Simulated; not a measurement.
# CdTe: response to strain, part 2 of 2

Aim: deform CdTe (equal xy, yz and zx engineering shear strains of +2 %) and compute stress, forces and field gradients with LAPW, PAW and all-electron datasets made for the crystal.

DFT PBEsol; a Materials Project cell. «Crystal datasets» are all-electron PAW datasets made for this crystal. Earlier steps stand in the parts before.

## 5. All-electron PAW on datasets made for the crystal

input.yaml reads:

```yaml
crystal:
  lattice:
    - [4.6246684451, 0.0462466844, 0.0462466844]
    - [-2.272283419, 3.9819570153, 0.0169274614]
    - [0.10499976, 0.10499976, 10.499976]
  atoms:
    - { symbol: Cd, position: [0.0, 0.493627, 0.6666666667] }
    - { symbol: Cd, position: [0.506373, 0.506373, 0.0] }
    - { symbol: Cd, position: [0.493627, 0.0, 0.3333333333] }
    - { symbol: Te, position: [0.0, 0.497123, 0.1666666667] }
    - { symbol: Te, position: [0.502877, 0.502877, 0.5] }
    - { symbol: Te, position: [0.497123, 0.0, 0.8333333333] }
kpoints:
  mp_grid: { grid: [9, 9, 4] }
scf:
  occupations: { method: fermi_dirac, width: 0.03 }
hamiltonian:
  xc: pbesol
  pseudopotentials: { kind: all_electron, datasets: crystal }
output:
  forces: true
  stress: true
  eigenvalues: true
  efg: { contact_densities: true }
```

Launch:

```bash
dft run input.yaml --threads 2 --pin off --max-ram 8192MiB --backend cpu --events-out ev --progress --plain --runs-dir out
```

What it wrote:

```text
hamiltonian.pseudopotentials.datasets: crystal makes datasets for this crystal and solves the spheres of its atoms anew in each pass: cutoff 240.0 eV, the density's 960.0 eV; for an error of 0.50 meV an atom under PBE, 3.0 meV for the cell; an energy difference from a run of another recipe may be off by several times the error for the cell, under r2SCAN by more, where some 0.1 meV an atom stays at smaller errors; Cd in spheres of 1.376 Å, 12 of its electrons in bands, 8 on its site; Te in spheres of 1.376 Å, 6 of its electrons in bands, 10 on its site; only band paths and densities of states list, in semicore columns, the levels of the semicore shells that are solved separately: 4s of Cd, 4p of Cd, 4d of Te
Cd, Te: output.efg is read without spin–orbit coupling, which moves field gradients at and beside such atoms by some per cent and up to a factor of two; PAW files take it under magnetization.noncollinear and magnetization.spin_orbit
Engine: dft
Pseudopotentials: kind: all_electron
Pseudopotential: Cd, paw, valence charge 20, recommended cutoff 240 eV (normal), Koelling and Harmon's equation, gaussian nucleus
Pseudopotential: Te, paw, valence charge 16, recommended cutoff 240 eV (normal), Koelling and Harmon's equation, gaussian nucleus
Functional definition: PBEsol
  exchange = pbesol_x
  correlation = pbesol_c
Crystal: 6 atoms, lattice volume = 194.424 Å³
Basis set: ecut = 240 eV, 1645 PW (Γ), exchange–correlation on 48×48×108 points (8 copies of the dense FFT grid, shifted against one another)
Bands: 33, of which v1, the nominal top of the filled ones, is band 27 counted from 1 (26 counted from 0)
Symmetry: 1 space group operations
Space group: P1 (ITA 1), of the structure as read, at distance tolerance 5.8e-5 Å
k-points: 163 of 324 (time reversal used)
Non-local potential: Cd, projectors of the file, l = 0: 1, l = 1: 1, l = 2: 2
Non-local potential: Te, projectors of the file, l = 0: 1, l = 1: 1
PAW form: soft (Blöchl's): semilocal exchange-correlation on the pseudo side does not see the compensation charge
PAW one-centre angular grid: Cd, 590 points (default); XC on its mesh's 1869 points in the sphere
PAW one-centre angular grid: Te, 110 points (default); XC on its mesh's 1857 points in the sphere
Initial density: superposition of atomic densities (neutral atoms: chi_scale 0, normalization atom)
Initial wavefunctions: pseudopotential atomic-orbital guess
Functional: x = pbesol(κ = 0.804, μ = 0.12345679012345678), c = pbesol(β = 0.046)
iter 1 solved again at ethr=4.53e-3 eV; its pass at ethr=1.00e-1 eV (dr2=2.45e0 eV) is discarded
SCF iter   1: F=—  HF=-1010915.527081 eV  |F-HF|=—  |Δ(HF+E_count)|=         —  Δρ=2.34e-2  dr2=2.39e0  ethr=4.53e-3  ⟨swp⟩=4.7  Hψ=28862  notcnv=0
preconditioner: auto → Resta (q_TF=auto, 2.204 Å⁻¹)  ε∞=5.7  [insulator: Δε(μ)=0.275 eV  Ē_g=9.056 eV  σ=0.030 eV  W_gap=0.98  n_scr=36 (ndim 8)  ℏωp=19.6 eV  f_vac=0.000  D(μ)=0.00/eV (n_scr^D=0)  ε∞_Penn≈5.7]
SCF iter   2: F=—  HF=-1010914.861377 eV  |F-HF|=—  |Δ(HF+E_count)|=   6.66e-1  Δρ=1.18e-2  dr2=4.78e-1  ethr=4.42e-3  ⟨swp⟩=3.1  Hψ=11439  notcnv=0  defer=10
preconditioner: auto → Kerker (q_TF=auto, 2.204 Å⁻¹)  [metal: Δε(μ)=0.058 eV  Ē_g=9.340 eV  σ=0.030 eV  W_gap=0.42  n_scr=36 (ndim 8)  ℏωp=19.6 eV  f_vac=0.000  D(μ)=0.12/eV (n_scr^D=0)]
iter 3 solved again at ethr=8.25e-5 eV; its pass at ethr=8.86e-4 eV (dr2=4.46e-2 eV) is discarded
SCF iter   3: F=—  HF=-1010914.734031 eV  |F-HF|=—  |Δ(HF+E_count)|=   1.27e-1  Δρ=4.08e-3  dr2=4.28e-2  ethr=8.25e-5  ⟨swp⟩=2.5  Hψ=24841  notcnv=0  defer=43
SCF iter   4: F=—  HF=-1010914.723749 eV  |F-HF|=—  |Δ(HF+E_count)|=   1.03e-2  Δρ=1.82e-3  dr2=4.51e-3  ethr=7.93e-5  ⟨swp⟩=3.3  Hψ=13733  notcnv=0  defer=41
SCF iter   5: F=—  HF=-1010914.729739 eV  |F-HF|=—  |Δ(HF+E_count)|=   5.99e-3  Δρ=6.23e-4  dr2=6.55e-4  ethr=8.35e-6  ⟨swp⟩=3.1  Hψ=10381  notcnv=0  defer=10
SCF iter   6: F=—  HF=-1010914.729851 eV  |F-HF|=—  |Δ(HF+E_count)|=   1.12e-4  Δρ=3.16e-4  dr2=1.89e-4  ethr=1.21e-6  ⟨swp⟩=2.0  Hψ=11347  notcnv=0  defer=8
SCF iter   7: F=—  HF=-1010914.729882 eV  |F-HF|=—  |Δ(HF+E_count)|=   3.08e-5  Δρ=6.40e-5  dr2=8.15e-6  ethr=3.50e-7  ⟨swp⟩=2.4  Hψ=9880  notcnv=0  defer=4
SCF iter   8: F=—  HF=-1010914.729893 eV  |F-HF|=—  |Δ(HF+E_count)|=   1.15e-5  Δρ=2.67e-5  dr2=2.21e-6  ethr=1.51e-8  ⟨swp⟩=3.1  Hψ=11615  notcnv=0  defer=4
SCF iter   9: F=—  HF=-1010914.729893 eV  |F-HF|=—  |Δ(HF+E_count)|=   2.78e-8  Δρ=7.19e-6  dr2=3.22e-7  ethr=4.09e-9  ⟨swp⟩=3.0  Hψ=12999  notcnv=0  defer=3
SCF iter  10: F=—  HF=-1010914.729893 eV  |F-HF|=—  |Δ(HF+E_count)|=   3.98e-8  Δρ=3.31e-6  dr2=1.08e-7  ethr=5.96e-10  ⟨swp⟩=2.8  Hψ=9986  notcnv=0  defer=1
SCF iter  11: F=-1010914.729893 eV  HF=-1010914.729893 eV  |F-HF|=3.12e-8  |Δ(HF+E_count)|=   6.52e-9  Δρ=1.84e-6  dr2=2.77e-8  ethr=2.01e-10  ⟨swp⟩=3.0  Hψ=10320  notcnv=0  defer=2
SCF 1 converged in 11 iterations: F = -1010914.729894 eV  dr2 = 2.77e-8
  Residual-converged pass: ⟨swp⟩=3.3  Hψ=13179  notcnv=0  max |occ|·‖R‖ = 6.7e-6 eV (tolerance 6.7e-6 eV)  dr2=2.61e-8  dr2_onsite=1.01e-8  max |Δocc| = 1.9e-11
SCF converged after 11 iterations
Free energy (F): -1010914.729894 eV
Harris-Foulkes:  -1010914.729894 eV  (|F-HF|=3.12e-8)
Internal energy: -1010914.729303 eV  (E = F + TS)
E sigma→0 (E₀):  -1010914.729599 eV
Entropy (-TS):   -0.000591 eV (-0.098 meV/atom)
Past the cutoff: the bands carry plane waves up to 1.75 times it, of which those up to 1.5 times it add -0.000310 eV an atom, each by itself; the spheres take 0.000462 eV an atom off the energy for waves past 1.75 times it
By the cutoff:   a pressure is off by up to 0.007 GPa (1.2 times the spheres' own share and the shells' term, over an atom's volume, and 0.004 GPa: a bound that held against runs at twice the plane waves)
Past the cutoffs: a stress includes 0.0015 GPa for waves and charges beyond them, in addition to the slope of what the spheres take
In the spheres:  the bands' charges fall short by 4.2e-6 e at most (sound up to 1e-3), those of shells solved beside the bands by 3.6e-7 e (sound up to 5e-4)
Fermi energy:    9.526505 eV
--- Per-component energies (eV) ---
  The terms above E_closure are by the made datasets' own strengths, without shells solved beside the bands.
--- Forces (eV/Å), atoms counted from 1 ---
  atom   1  Cd     0.00861490     0.03196895     0.03686767
  atom   2  Cd     0.11326129    -0.06324585     0.03944962
  atom   3  Cd    -0.01374163    -0.08155574    -0.07579308
  atom   4  Te    -0.06193670     0.10049400     0.03428436
  atom   5  Te     0.02116534     0.00698883     0.02763853
  atom   6  Te    -0.06736670     0.00535114    -0.06244582
  max |Σ_I F_I| component: 3.50e-6 eV/Å
--- Stress (GPa, compression-positive) ---
       -2.512808      -0.391357      -0.469151
       -0.391357      -2.508388      -0.477471
       -0.469151      -0.477471      -2.822083
  P = ⅓ Tr σ = -2.6144 GPa (-26.144 kbar)
  It holds what live shells' own plane waves past their cutoff add
--- PAW observables at the nuclei: V_zz in 10²¹ V/m², potentials from the cell's mean, atoms counted from 1 ---
  atom   1  Cd V_zz =    +7.109667   η = 0.7806   by run symmetry: allowed
            electrostatic potential = -7702.796384 V   contact ρ = 1034364.155243 e/Å³
  atom   2  Cd V_zz =    +6.680600   η = 0.4666   by run symmetry: allowed
            electrostatic potential = -7702.836520 V   contact ρ = 1034364.223590 e/Å³
  atom   3  Cd V_zz =    +6.859961   η = 0.5105   by run symmetry: allowed
            electrostatic potential = -7702.816238 V   contact ρ = 1034364.012413 e/Å³
  atom   4  Te V_zz =   -14.372001   η = 0.6526   by run symmetry: allowed
            electrostatic potential = -8644.938101 V   contact ρ = 1466476.076301 e/Å³
  atom   5  Te V_zz =   -12.897020   η = 0.5765   by run symmetry: allowed
            electrostatic potential = -8644.897368 V   contact ρ = 1466475.792020 e/Å³
  atom   6  Te V_zz =   -13.592042   η = 0.6276   by run symmetry: allowed
            electrostatic potential = -8644.918403 V   contact ρ = 1466475.952788 e/Å³
--- Band table (eV; the first three rows and the last of 163) ---
  k-point 0: bands = ["-1.8131", "-1.2346", "-1.1978", "1.1077", "1.1225", "1.2494", "1.2616", "1.2783", "1.3120", "1.3224", "1.3474", "1.3518", "1.3624", "1.3681", "1.3787", "1.4216", "1.5113", "1.5157", "5.6281", "5.6765", "7.7021", "8.9007", "8.9476", "8.9499", "9.0079", "9.1466", "9.4231", "9.4576", "11.8234", "11.9272"]
  k-point 1: bands = ["-1.7662", "-1.4321", "-1.0436", "1.0712", "1.1772", "1.2434", "1.2601", "1.2797", "1.2937", "1.3247", "1.3432", "1.3436", "1.3598", "1.3652", "1.3935", "1.4272", "1.4712", "1.5706", "5.0736", "6.4718", "7.7986", "8.4322", "8.4865", "8.9143", "9.0259", "9.1268", "9.3389", "10.3578", "11.6168", "11.9850"]
  k-point 2: bands = ["-1.6519", "-1.6088", "-0.9777", "1.0558", "1.2310", "1.2436", "1.2485", "1.2628", "1.2753", "1.3280", "1.3384", "1.3419", "1.3568", "1.3663", "1.4005", "1.4374", "1.4505", "1.6013", "4.8594", "7.4063", "7.4451", "8.0749", "8.0756", "8.9200", "9.0532", "9.0931", "9.4954", "11.0955", "11.1348", "12.0121"]
  k-point 162: bands = ["-1.3081", "-1.2052", "-1.0719", "1.1750", "1.2085", "1.2382", "1.2882", "1.3150", "1.3295", "1.3366", "1.3528", "1.3752", "1.3871", "1.4013", "1.4207", "1.5484", "1.6666", "1.8471", "5.0021", "5.3658", "6.1518", "6.8359", "7.4099", "7.8578", "8.2246", "8.5109", "8.6394", "11.2527", "11.6614", "12.1433"]
```

Run time: 2.1 min. Hardware: 2 threads of Arm Neoverse V1, shared host; peak memory 2.7 GiB.

Read from it: pressure -2.61 GPa; no gap; largest force 0.136 eV/Å; Vzz Cd1 7.11 (η = 0.78), Cd2 6.68 (η = 0.47), Cd3 6.86 (η = 0.51), Te4 -14.37 (η = 0.65) (10²¹ V/m²).

## 6. Stress and forces compared

Stress (GPa, compression positive):

```tsv
method	xx	yy	zz	yz	xz	xy
LAPW	-2.51	-2.51	-2.82	-0.48	-0.47	-0.39
PAW	-2.52	-2.52	-2.83	-0.48	-0.47	-0.39
crystal datasets	-2.51	-2.51	-2.82	-0.48	-0.47	-0.39
```

Forces (eV/Å):

```tsv
atom	LAPW x	LAPW y	LAPW z	PAW x	PAW y	PAW z	crystal datasets x	crystal datasets y	crystal datasets z
Cd1	0.009	0.032	0.037	0.009	0.032	0.037	0.009	0.032	0.037
Cd2	0.113	-0.063	0.039	0.113	-0.063	0.039	0.113	-0.063	0.039
Cd3	-0.014	-0.082	-0.076	-0.014	-0.082	-0.076	-0.014	-0.082	-0.076
Te4	-0.062	0.100	0.034	-0.062	0.100	0.034	-0.062	0.100	0.034
Te5	0.021	0.007	0.028	0.021	0.007	0.028	0.021	0.007	0.028
Te6	-0.067	0.005	-0.062	-0.067	0.005	-0.062	-0.067	0.005	-0.062
```

```
          method  pressure (GPa)  largest force (eV/Å)  Vzz Cd1 (10²¹ V/m²)  Vzz Cd2 (10²¹ V/m²)  Vzz Cd3 (10²¹ V/m²)  SCF cycles, by the record's count
            LAPW           -2.61                 0.136                    –                    –                    –                                 12
             PAW           -2.62                 0.136                 7.00                 6.58                 6.76                                  7
crystal datasets           -2.61                 0.136                 7.11                 6.68                 6.86                                 11
```

## 7. Outcome

The summary covers parts 1 to 2.

| quantity | value |
| --- | --- |
| pressure | LAPW -2.61, PAW -2.62, crystal datasets -2.61 GPa |
| largest shear or deviatoric stress (LAPW) | 0.48 GPa |

The largest part of the stress beyond the pressure is 0.48 GPa in size; the atoms are carried along and not relaxed. No run of the undeformed cell stands beside it, so pressure and stress hold what the given cell had before the change, as far as its symmetry allows. PAW: stress within 0.02 GPa of LAPW, forces within 1 meV/Å. Crystal datasets: stress within 0.01 GPa of LAPW, forces within 1 meV/Å. Spin-orbit coupling is left out, though the cell holds Te; in elements this heavy it can shift bands and gaps by tenths of an eV.
